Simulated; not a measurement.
# BeH₂+ (doublet): correlated methods under varied settings at distance Be1–H2 = 1.562 Å, part 3 of 3

Gaussian basis; the settings change from run to run. Earlier steps stand in the parts before.

## 6. CCSDT/def2-TZVP

File in.yaml:

```yaml
crystal:
  periodic: [false, false, false]
  atoms:
    - {symbol: Be, position_ang: [0.000000, -0.206167, 0.008975]}
    - {symbol: H, position_ang: [0.000000, 0.978842, -1.008668]}
    - {symbol: H, position_ang: [0.000000, 0.864536, 0.928420]}
basis:
  gaussian: {orbitals: def2-TZVP}
total_charge: 1
magnetization: {spin_polarized: false, initial_magnetization: 1}
hamiltonian: {xc: {name: r2SCAN}}
correlation: {method: ccsdt, electrons: outside_noble_gas}
scf: {lower_state_search: light}
output: {forces: true}
```

The run is started by

```console
$ dft run in.yaml --threads 1 --pin off --events-out ev --progress --plain --max-ram 2393MiB
```

The program printed, shortened:

```text
Functional definition: r2SCAN
  name "r2SCAN"
  cite "Furness, Kaplan, Ning, Perdew & Sun, J. Phys. Chem. Lett. 11, 8208 (2020) doi:10.1021/acs.jpclett.0c02405"
  cite "Furness, Kaplan, Ning, Perdew & Sun, J. Phys. Chem. Lett. 11, 9248 (2020) doi:10.1021/acs.jpclett.0c03077"
  parent r2scan
[...]
488 factors; integrals over basis functions are off by at most 2.4e-7 eV
[...]
cycle  15  -1.44174671 eV  change   -7.9e-8 eV  update   2.6e-7
[...]
Total energy: -419.29720203 eV, -15.4088879647 hartree
Atom 0 at     0.000000    -0.206167     0.008975 Å, force     0.000000     0.937144    -0.383677 eV/Å
Atom 1 at     0.000000     0.978842    -1.008668 Å, force    -0.000000    -0.680560     0.401109 eV/Å
Atom 2 at     0.000000     0.864536     0.928420 Å, force    -0.000000    -0.256584    -0.017433 eV/Å
Dipole moment:    -0.000000    -0.576279    -0.098041 e Å
```

Run time: 5.5 s. Hardware: 1 thread of Arm Neoverse V1, shared host.

From the report: correlation -1.4417 eV; T1 0.037; largest double amplitude 0.05. The orbitals are Kohn-Sham ones, so correlation energy and T1 don't compare with those on Hartree-Fock orbitals.

## 7. The runs in one table

| level | correlated | functions | energy (eV) | time |
| --- | --- | --- | --- | --- |
| CASSCF(3,5)/def2-SVPD |  | 28 | -418.3818 | 0.3 s |
| CISD/def2-mTZVP | all | 17 | -419.0373 | 0.21 s |
| CCSD(T) on ROHF/def2-TZVP | outside noble gas | 31 | -419.3015 | 0.3 s |
| MRCISD+Q(relaxed)(3,6)/def2-SVP (mean of several states) | outside noble gas | 19 | -415.2299 | 2.6 s |
| CCSDT/def2-TZVP (on r2SCAN orbitals) | outside noble gas | 31 | -419.2972 | 5.5 s |

## 8. What came out

What follows sums up all 3 parts.

```
quantity                                        value
    runs                                            5
quickest                      CISD/def2-mTZVP, 0.21 s
 slowest  CCSDT/def2-TZVP (on r2SCAN orbitals), 5.5 s
```

In words: Total energies in different bases, with other cores or another treatment of relativity can't be set against each other. CCSDT/def2-TZVP (on r2SCAN orbitals) took 26 times as long as CISD/def2-mTZVP; the jobs differ in more than the method.
